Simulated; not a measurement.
# YCo4B: a trial structure relaxed, part 2 of 4

Aim: relax YCo4B from this start, structure listed in a database for this formula (P-6m2, No. 187), and see where it ends.

DFT PBEsol, scalar-relativistic, plane waves, PAW. The steps go on from the part before.

### 3 A loose first relaxation

input.yaml

```yaml
crystal:
  lattice:
    - [4.9923474061, 0.0, 0.0]
    - [-2.496173703, 4.3234996782, 0.0]
    - [0.0, 0.0, 3.504561]
  atoms:
    - { symbol: "Y", position: [0.66666667, 0.33333333, 0.0], spin: -0.14 }
    - { symbol: Co, position: [0.68459467, 0.84229733, 0.5], spin: 1.12 }
    - { symbol: Co, position: [0.15770267, 0.84229733, 0.5], spin: 1.12 }
    - { symbol: Co, position: [0.15770267, 0.31540533, 0.5], spin: 1.12 }
    - { symbol: Co, position: [0.33333333, 0.66666667, 0.0], spin: 1.69 }
    - { symbol: B, position: [0.0, 0.0, 0.0] }
basis:
  ecutwfc: 420
kpoints:
  mp_grid: { grid: [6, 6, 6] }
hamiltonian:
  xc: pbesol
scf:
  occupations: { method: gaussian, width: 0.1 }
  lower_state_search: "off"
output:
  forces: true
  stress: true
  eigenvalues: true
  populations: true
magnetization:
  spin_polarized: true
relax:
  adjacent_minimum: "off"
  f_tol: 0.04
  max_steps: 70
  cell: { stress_tol: 0.4 }
```

On the command line:

```bash
$ dft run input.yaml --threads 1 --pin off --max-ram 2560MiB --backend cpu --events-out ev --progress --plain --runs-dir out
```

Standard output:

```text
Warning: RAYON_NUM_THREADS=1 ignored (pool sized by the plan → 1); use --threads N
Engine: dft, aarch64-unknown-linux-gnu
Pseudopotentials: kind: paw
Pseudopotential: Y, paw, valence charge 11, recommended cutoff 420 eV (normal), Y.paw
Pseudopotential: Co, paw, valence charge 17, recommended cutoff 420 eV (normal), Co.paw
Pseudopotential: B, paw, valence charge 3, recommended cutoff 420 eV (normal), B.paw
Functional definition: PBEsol
  exchange = pbesol_x
  correlation = pbesol_c
Crystal: 6 atoms, lattice volume = 75.644 Å³
Basis set: ecut = 420 eV, 1481 PW (Γ), exchange–correlation on 72×72×48 points (8 copies of the dense FFT grid, shifted against one another)
Bands: 53, of which v1, the nominal top of the filled ones, is band 41 counted from 1 (40 counted from 0)
Symmetry: 12 space group operations
Space group: P-6m2 (ITA 187), of the structure as read, at distance tolerance 4.2e-5 Å
Magnetic group: BNS 187.209 (UNI 1439), of the structure as read, at distance tolerance 4.2e-5 Å
k-points: 28 of 216 (time reversal used)
Non-local potential: Y, projectors of the file, l = 0: 3, l = 1: 2, l = 2: 2, l = 3: 1
Non-local potential: Co, projectors of the file, l = 0: 3, l = 1: 2, l = 2: 3, l = 3: 1
Non-local potential: B, projectors of the file, l = 0: 2, l = 1: 2, l = 2: 1
PAW form: soft (Blöchl's): semilocal exchange-correlation on the pseudo side does not see the compensation charge
PAW frozen core: Y, regenerated for the run's functional, and the local potential with it (the file was generated under x = pbe(κ = 0.804, μ = 0.2195149727645171), c = pbe(β = 0.06672455060314922))
PAW frozen core: Co, regenerated for the run's functional, and the local potential with it (the file was generated under x = pbe(κ = 0.804, μ = 0.2195149727645171), c = pbe(β = 0.06672455060314922))
PAW frozen core: B, regenerated for the run's functional, and the local potential with it (the file was generated under x = pbe(κ = 0.804, μ = 0.2195149727645171), c = pbe(β = 0.06672455060314922))
PAW one-centre angular grid: Y, 590 points (default); XC on 64 Gauss nodes
PAW one-centre angular grid: Co, 590 points (default); XC on 64 Gauss nodes
PAW one-centre angular grid: B, 110 points (default); XC on 64 Gauss nodes
Initial density: superposition of atomic densities (chi_scale 0.1, normalization cell, long waves kept (reshape's long-wave potential 0.00 eV rms))
Starting moments: Σ|m| = 5.19 μB on 5 of 6 sites
Initial wavefunctions: pseudopotential atomic-orbital guess
Functional: x = pbesol(κ = 0.804, μ = 0.12345679012345678), c = pbesol(β = 0.046)
SCF iter   1: F=—  HF=-24321.603781 eV  |F-HF|=—  |Δ(HF+E_count)|=         —  Δρ=7.05e-2 (↑5.83e-2 ↓7.05e-2)  dr2=6.72e0  dr2_m=1.45e-1  M=4.310 μB ∫|m|=4.744 μB  β_m=0.30  ethr=3.10e-3  ⟨swp⟩=5.6  Hψ=8998  notcnv=0  defer=26
preconditioner: auto → Kerker (q_TF=auto, 2.765 Å⁻¹)  [metal: Δε(μ)=0.015 eV  Ē_g=8.401 eV  σ=0.100 eV  W_gap=0.08  n_scr=26 (ndim 8)  ℏωp=29.6 eV  f_vac=0.000  D(μ)=6.81/eV (n_scr^D=82)]
spin=Collinear: Kerker preconditioning applied to the charge; magnetization (m = ρ↑ − ρ↓) channel mixes plain (no charge-response kernel on spin).
SCF iter   2: F=—  HF=-24320.857391 eV  |F-HF|=—  |Δ(HF+E_count)|=   7.46e-1  Δρ=2.09e-2 (↑1.71e-2 ↓2.09e-2)  dr2=1.16e0  dr2_m=6.54e-2  M=4.077 μB ∫|m|=4.587 μB  β_m=0.30  ethr=3.10e-3  ⟨swp⟩=2.1  Hψ=4882  notcnv=0  defer=241
SCF iter   3: F=—  HF=-24320.775565 eV  |F-HF|=—  |Δ(HF+E_count)|=   8.18e-2  Δρ=2.11e-2 (↑1.17e-2 ↓2.11e-2)  dr2=6.73e-1  dr2_m=4.55e-2  M=4.125 μB ∫|m|=4.690 μB  β_m=0.30  ethr=1.41e-3  ⟨swp⟩=2.1  Hψ=3731  notcnv=0  defer=243
SCF iter   4: F=—  HF=-24320.779164 eV  |F-HF|=—  |Δ(HF+E_count)|=   3.60e-3  Δρ=3.42e-2 (↑1.06e-2 ↓3.42e-2)  dr2=1.37e0  dr2_m=1.36e-1  M=4.132 μB ∫|m|=4.751 μB  β_m=0.30  ethr=8.21e-4  ⟨swp⟩=2.0  Hψ=3286  notcnv=0  defer=243
SCF iter   5: F=—  HF=-24320.730727 eV  |F-HF|=—  |Δ(HF+E_count)|=   4.84e-2  Δρ=1.18e-2 (↑1.18e-2 ↓7.34e-3)  dr2=1.71e-1  dr2_m=1.35e-2  M=4.089 μB ∫|m|=4.769 μB  β_m=0.30  ethr=8.21e-4  ⟨swp⟩=2.1  Hψ=4741  notcnv=0  defer=231
SCF iter   6: F=—  HF=-24320.689023 eV  |F-HF|=—  |Δ(HF+E_count)|=   4.17e-2  Δρ=5.32e-3 (↑5.32e-3 ↓4.15e-3)  dr2=1.27e-2  dr2_m=1.34e-2  M=4.124 μB ∫|m|=4.836 μB  β_m=0.30  ethr=2.08e-4  ⟨swp⟩=2.0  Hψ=3227  notcnv=0  defer=229
SCF iter   7: F=—  HF=-24320.687003 eV  |F-HF|=—  |Δ(HF+E_count)|=   2.02e-3  Δρ=5.24e-3 (↑3.16e-3 ↓5.24e-3)  dr2=2.74e-3  dr2_m=1.18e-2  M=4.144 μB ∫|m|=4.888 μB  β_m=1.00  ethr=1.55e-5  ⟨swp⟩=2.0  Hψ=3972  notcnv=0  defer=229
SCF iter   8: F=—  HF=-24320.694350 eV  |F-HF|=—  |Δ(HF+E_count)|=   7.35e-3  Δρ=3.14e-3 (↑5.14e-4 ↓3.14e-3)  dr2=4.86e-3  dr2_m=2.16e-3  M=4.150 μB ∫|m|=4.972 μB  β_m=1.00  ethr=3.35e-6  ⟨swp⟩=2.0  Hψ=5417  notcnv=0  defer=227
SCF iter   9: F=—  HF=-24320.695124 eV  |F-HF|=—  |Δ(HF+E_count)|=   7.74e-4  Δρ=1.81e-3 (↑4.78e-4 ↓1.81e-3)  dr2=2.71e-3  dr2_m=4.83e-4  M=4.155 μB ∫|m|=5.007 μB  β_m=1.00  ethr=3.35e-6  ⟨swp⟩=1.3  Hψ=2902  notcnv=0  defer=225
SCF iter  10: F=—  HF=-24320.696468 eV  |F-HF|=—  |Δ(HF+E_count)|=   1.34e-3  Δρ=1.44e-3 (↑1.44e-3 ↓1.06e-3)  dr2=3.20e-3  dr2_m=8.38e-5  M=4.150 μB ∫|m|=5.016 μB  β_m=0.30  ethr=3.30e-6  ⟨swp⟩=2.0  Hψ=3898  notcnv=0  defer=225
Mixer restart at iter 10: flushing history
spin-set hold released at iteration 10 (site moments contracting): the magnetisation degrees of freedom join the quasi-Newton model from the next iteration; the mixer history was flushed
SCF iter  11: F=—  HF=-24320.697834 eV  |F-HF|=—  |Δ(HF+E_count)|=   1.37e-3  Δρ=9.95e-4 (↑7.83e-4 ↓9.95e-4)  dr2=5.47e-4  dr2_m=4.19e-4  M=4.161 μB ∫|m|=5.033 μB  β_m=0.58  ethr=3.30e-6  ⟨swp⟩=1.5  Hψ=2959  notcnv=0  defer=225
SCF iter  12: F=—  HF=-24320.699803 eV  |F-HF|=—  |Δ(HF+E_count)|=   1.97e-3  Δρ=3.70e-3 (↑2.14e-3 ↓3.70e-3)  dr2=1.79e-2  dr2_m=1.24e-3  M=4.171 μB ∫|m|=5.054 μB  β_m=0.27  ethr=6.67e-7  ⟨swp⟩=2.0  Hψ=5065  notcnv=0  defer=225  recentre
SCF iter  13: F=—  HF=-24320.699203 eV  |F-HF|=—  |Δ(HF+E_count)|=   5.99e-4  Δρ=2.95e-3 (↑1.20e-3 ↓2.95e-3)  dr2=7.56e-3  dr2_m=1.47e-3  M=4.168 μB ∫|m|=5.051 μB  β_m=0.18  ethr=6.67e-7  ⟨swp⟩=2.0  Hψ=5056  notcnv=0  defer=225
SCF iter  14: F=—  HF=-24320.699529 eV  |F-HF|=—  |Δ(HF+E_count)|=   3.26e-4  Δρ=1.10e-3 (↑6.89e-4 ↓1.10e-3)  dr2=1.03e-4  dr2_m=5.51e-4  M=4.183 μB ∫|m|=5.077 μB  β_m=0.39  ethr=6.67e-7  ⟨swp⟩=2.0  Hψ=4498  notcnv=0  defer=225
SCF iter  15: F=—  HF=-24320.699682 eV  |F-HF|=—  |Δ(HF+E_count)|=   1.53e-4  Δρ=1.54e-4 (↑1.40e-4 ↓1.54e-4)  dr2=1.03e-5  dr2_m=7.82e-6  M=4.196 μB ∫|m|=5.113 μB  β_m=0.66  ethr=1.26e-7  ⟨swp⟩=2.1  Hψ=5082  notcnv=0  defer=225
SCF iter  16: F=—  HF=-24320.699698 eV  |F-HF|=—  |Δ(HF+E_count)|=   1.52e-5  Δρ=1.57e-4 (↑7.59e-5 ↓1.57e-4)  dr2=1.39e-5  dr2_m=5.40e-6  M=4.195 μB ∫|m|=5.114 μB  β_m=0.83  ethr=1.26e-8  ⟨swp⟩=2.0  Hψ=5154  notcnv=0  defer=225
SCF iter  17: F=—  HF=-24320.699704 eV  |F-HF|=—  |Δ(HF+E_count)|=   6.77e-6  Δρ=2.19e-4 (↑7.00e-5 ↓2.19e-4)  dr2=4.55e-5  dr2_m=5.81e-6  M=4.195 μB ∫|m|=5.114 μB  β_m=0.92  ethr=1.26e-8  ⟨swp⟩=2.0  Hψ=4407  notcnv=0  defer=225
SCF iter  18: F=—  HF=-24320.699702 eV  |F-HF|=—  |Δ(HF+E_count)|=   2.22e-6  Δρ=8.65e-5 (↑2.05e-5 ↓8.65e-5)  dr2=6.98e-6  dr2_m=8.38e-7  M=4.195 μB ∫|m|=5.114 μB  β_m=0.93  ethr=1.26e-8  ⟨swp⟩=2.0  Hψ=3743  notcnv=0  defer=225
SCF iter  19: F=—  HF=-24320.699702 eV  |F-HF|=—  |Δ(HF+E_count)|=   1.74e-7  Δρ=2.30e-5 (↑8.94e-6 ↓2.30e-5)  dr2=5.40e-7  dr2_m=5.37e-8  M=4.195 μB ∫|m|=5.114 μB  β_m=0.97  ethr=8.52e-9  ⟨swp⟩=1.0  Hψ=2744  notcnv=0  defer=225
SCF iter  20: F=—  HF=-24320.699702 eV  |F-HF|=—  |Δ(HF+E_count)|=   1.23e-9  Δρ=1.38e-5 (↑8.26e-6 ↓1.38e-5)  dr2=2.46e-7  dr2_m=7.97e-9  M=4.195 μB ∫|m|=5.114 μB  β_m=0.71  ethr=6.59e-10  ⟨swp⟩=2.0  Hψ=3533  notcnv=0  defer=225
SCF iter  21: F=-24320.699702 eV  HF=-24320.699702 eV  |F-HF|=1.34e-8  |Δ(HF+E_count)|=   2.42e-8  Δρ=3.02e-6 (↑2.21e-6 ↓3.02e-6)  dr2=1.24e-8  dr2_m=3.23e-10  M=4.195 μB ∫|m|=5.114 μB  ethr=1.22e-10  ⟨swp⟩=7.4  Hψ=10191  notcnv=0
SCF 1 converged in 21 iterations: F = -24320.699702 eV  dr2 = 1.24e-8
relax step   1: F+E_penalty+E_count = -24320.69970202 eV  Δ(F+E_penalty+E_count) = +0.000e0 eV  max|allowed force component| = 1.337e-3 eV/Å  Δτ_max = 0.0000 Å  P = -8.046 GPa  Ω = 75.644 Å³  (21 SCF iters, dr2 threshold 1.00e-7 eV, accepted)
[... 24 lines left out ...]
relax step   2: F+E_penalty+E_count = -24320.78532738 eV  Δ(F+E_penalty+E_count) = -8.563e-2 eV  max|allowed force component| = 1.250e-2 eV/Å  Δτ_max = 0.0038 Å  P = -1.937 GPa  Ω = 72.950 Å³  energy of the carried Pulay correction = +2.303e-3 eV  (13 SCF iters, dr2 threshold 6.00e-7 eV, accepted)
[... 17 lines left out ...]
relax step   3: F+E_penalty+E_count = -24320.79114095 eV  Δ(F+E_penalty+E_count) = -5.814e-3 eV  max|allowed force component| = 8.911e-3 eV/Å  Δτ_max = 0.0008 Å  P = +0.062 GPa  Ω = 72.189 Å³  energy of the carried Pulay correction = +2.962e-3 eV  (11 SCF iters, dr2 threshold 6.00e-7 eV, accepted)
[... 12 lines left out ...]
relax step   4: F+E_penalty+E_count = -24320.78879957 eV  Δ(F+E_penalty+E_count) = +2.341e-3 eV  max|allowed force component| = 9.059e-3 eV/Å  Δτ_max = 0.0000 Å  P = +0.019 GPa  Ω = 72.189 Å³  stress off target by 3.77e-1 GPa  SCF on the basis re-selected at this cell (its energy is not comparable with the rows above)  (7 SCF iters)
basis re-selected at this cell: Δ(F+E_penalty+E_count) = +2.341e-3 eV, ΔP = -0.043 GPa vs the last step (what re-selecting the basis moved, of the pressure what is left beyond the Pulay correction that the steps carried, after the strain that the cell walked since its last selection, with what the two solves' SCF thresholds leave and, on support functions, any second-order correction that the steps lacked; it is no measure of the basis error at this ecutwfc). This SCF's stress stands 3.77e-1 GPa from its target on what of the cell is left free (relax.cell.stress_tol is 4.00e-1 GPa) and its largest allowed force component is 9.06e-3 eV/Å (relax.f_tol is 4.00e-2 eV/Å): within both
SCF converged after 7 iterations
Magnetization: 4.0543 μB (43.0272 up, 38.9728 down)
Absolute magnetization: 4.8552 μB (∫|ρ↑−ρ↓|, with the PAW one-centre terms)
Spin contamination: 0.1355 ħ² per cell (⟨S²⟩ above its minimum at these occupations)
Per-site moments (μB) at R_I (Å): [(-0.11646139197708881, 1.169161254213015), (0.963193599345044, 0.9038370772776082), (0.9631935993450426, 0.9038370772776082), (0.9631935993450436, 0.9038370772776082), (1.495211879189295, 0.9413173679985789), (-0.01941650392408237, 0.9038370772776082)]
Free energy (F): -24320.788800 eV
Harris-Foulkes:  -24320.788800 eV  (|F-HF|=2.20e-9)
Internal energy: -24320.756751 eV  (E = F + TS)
E sigma→0 (E₀):  -24320.772775 eV
Entropy (-TS):   -0.032049 eV (-5.341 meV/atom)
Fermi energy:    16.451018 eV
--- Per-component energies (eV) ---
  E_band       = -1126.783933
  E_kinetic    = 2181.298551
  E_local      = -14459.592470  (includes V_loc(G=0)·N_el)
  E_nonlocal   = 1884.283624
  E_hartree    = 6169.186778
  E_xc         = -839.256088
  E_vxc        = -1060.472140  (∫ρ·V_xc dr)
  E_paw        = -8781.076890  (= ΣΔE_a)
  E_vpaw       = -2010.681244  (= ΣTr[D̂ρ^β])
  E_aug_tail   = 0.000181  (compensation charges beyond the density's cutoff)
  E_ewald      = -10476.517598
  E_core_change = 0.917161  (= ΣΔE_core)
  E_smearing   = -0.032049  (= −TS)
  E_closure    = 0.000000  (closes the sum)
  Σ components = -24320.788800   (vs F -24320.788800, Δ=0.00e0)
--- Forces (eV/Å), atoms counted from 1 ---
  atom   1  Y      0.00000000    -0.00000000     0.00000000
  atom   2  Co     0.00784544     0.00452957     0.00000000
  atom   3  Co    -0.00784544     0.00452957    -0.00000000
  atom   4  Co    -0.00000000    -0.00905913     0.00000000
  atom   5  Co     0.00000000     0.00000000    -0.00000000
  atom   6  B     -0.00000000     0.00000000     0.00000000
  max |Σ_I F_I| component: 3.64e-17 eV/Å
--- Stress (GPa, compression-positive) ---
        0.217312      -0.000000       0.000000
       -0.000000       0.217312       0.000000
        0.000000       0.000000      -0.377222
  P = ⅓ Tr σ = 0.0191 GPa (0.191 kbar)
--- Band table (eV; the first three rows and the last of 56) ---
  k-point 0 ↑: bands = ["-79.2918", "-78.7413", "-78.7045", "-78.7045", "-42.8658", "-42.6693", "-42.6693", "-42.5028", "-42.2357", "-42.2357", "-42.1108", "-42.1108", "-42.0983", "-41.9688", "-41.9688", "-41.8800", "-24.9773", "-5.1274", "-5.1274", "-4.8837", "6.7294", "11.0687", "11.5543", "11.5543", "12.0724", "12.3294", "12.6700", "12.6700", "12.9096", "12.9096", "13.6778", "14.5868", "14.5868", "14.7666", "14.7666", "15.3537", "15.3537", "15.3751", "15.3808", "16.0898", "16.0898", "16.4933", "17.4351", "17.4351", "17.7282", "18.2097", "18.2097", "18.3182", "21.6065", "21.6065", "23.7333", "23.7333", "25.0826"]
[... 3 lines left out ...]
--- Relaxed structure (3 steps of the walk, 3 accepted, 1 SCFs on fresh bases) ---
  F+E_penalty+E_count = -24320.78879957 eV   max|allowed force component| = 9.059e-3 eV/Å   (the final SCF, on the basis selected at the relaxed cell)
  cell:  # Å, volume = 72.1890 Å³
    - [4.909204107970654, -2.838673406149151e-11, 2.746177985715329e-18]
    - [-2.454602053960743, 4.251495469879704, -1.3730889928439123e-18]
    - [1.9277801572937373e-18, 3.191877046489885e-34, 3.458743081496131]
  atoms:
    - { symbol: Y, position: [0.6666666666666667, 0.33333333333333326, 3.851859888774472e-34] }
    - { symbol: Co, position: [0.683530860725131, 0.8417654303625656, 0.49999999999999994] }
    - { symbol: Co, position: [0.15823456963743432, 0.8417654303625655, 0.49999999999999994] }
    - { symbol: Co, position: [0.15823456963743437, 0.3164691392748688, 0.49999999999999994] }
    - { symbol: Co, position: [0.3333333333333333, 0.6666666666666666, 2.0012004274358517e-35] }
    - { symbol: B, position: [-3.290302221298961e-17, -3.084788747058712e-17, -5.440636020395082e-35] }
--- Löwdin populations: 6 sites ---
  site symbol       q [e]    m [muB]
     0      Y     10.9709    -0.2561
     1     Co     16.6033     0.9787
     2     Co     16.6033     0.9787
     3     Co     16.6033     0.9787
     4     Co     16.6204     1.5185
     5      B      3.9032    -0.0474
  spilling = 0.008484 (of n_electrons = 82.000000)
```

It took 1.7 min on 1 thread of Arm Neoverse V2, shared host; peak memory 0.49 GiB.

Step by step:

```csv
step,energy from step 1 (eV/cell),largest force component (eV/Å),pressure (GPa),volume (Å³)
1,0.0000,0.0013,-8.05,75.64
2,-0.0856,0.0125,-1.94,72.95
3,-0.0914,0.0089,0.06,72.19
4,-0.0891,0.0091,0.02,72.19
```

Step 1 is the start. Step 4 repeats the geometry before it on a plane-wave basis chosen anew for that cell, so its energy need not be comparable with the rows above.

|  | before | after | change |
| --- | --- | --- | --- |
| a (Å) | 4.992 | 4.909 | -1.7 % |
| b (Å) | 4.992 | 4.909 | -1.7 % |
| c (Å) | 3.505 | 3.459 | -1.3 % |
| volume (Å³/atom) | 12.61 | 12.03 | -4.6 % |
| shortest distance (Å) | 2.220 | 2.191 | -1.3 % |
| space group (0.01 Å) | P-6m2 | P-6m2 | same |

The run keeps the 12 symmetry operations of the start, so it could not have lowered the symmetry.

Site by site:

| atom | moment in the atom's sphere (μB) | Löwdin electrons |
| --- | --- | --- |
| Y1 | -0.12 | 10.97 |
| Co2 | 0.96 | 16.60 |
| Co3 | 0.96 | 16.60 |
| Co4 | 0.96 | 16.60 |
| Co5 | 1.50 | 16.62 |
| B6 | -0.02 | 3.90 |

The Löwdin counts miss 0.70 of the 82 electrons, which the atomic orbitals do not span, so they are no charges.

(Continued in part 3 of 4.)
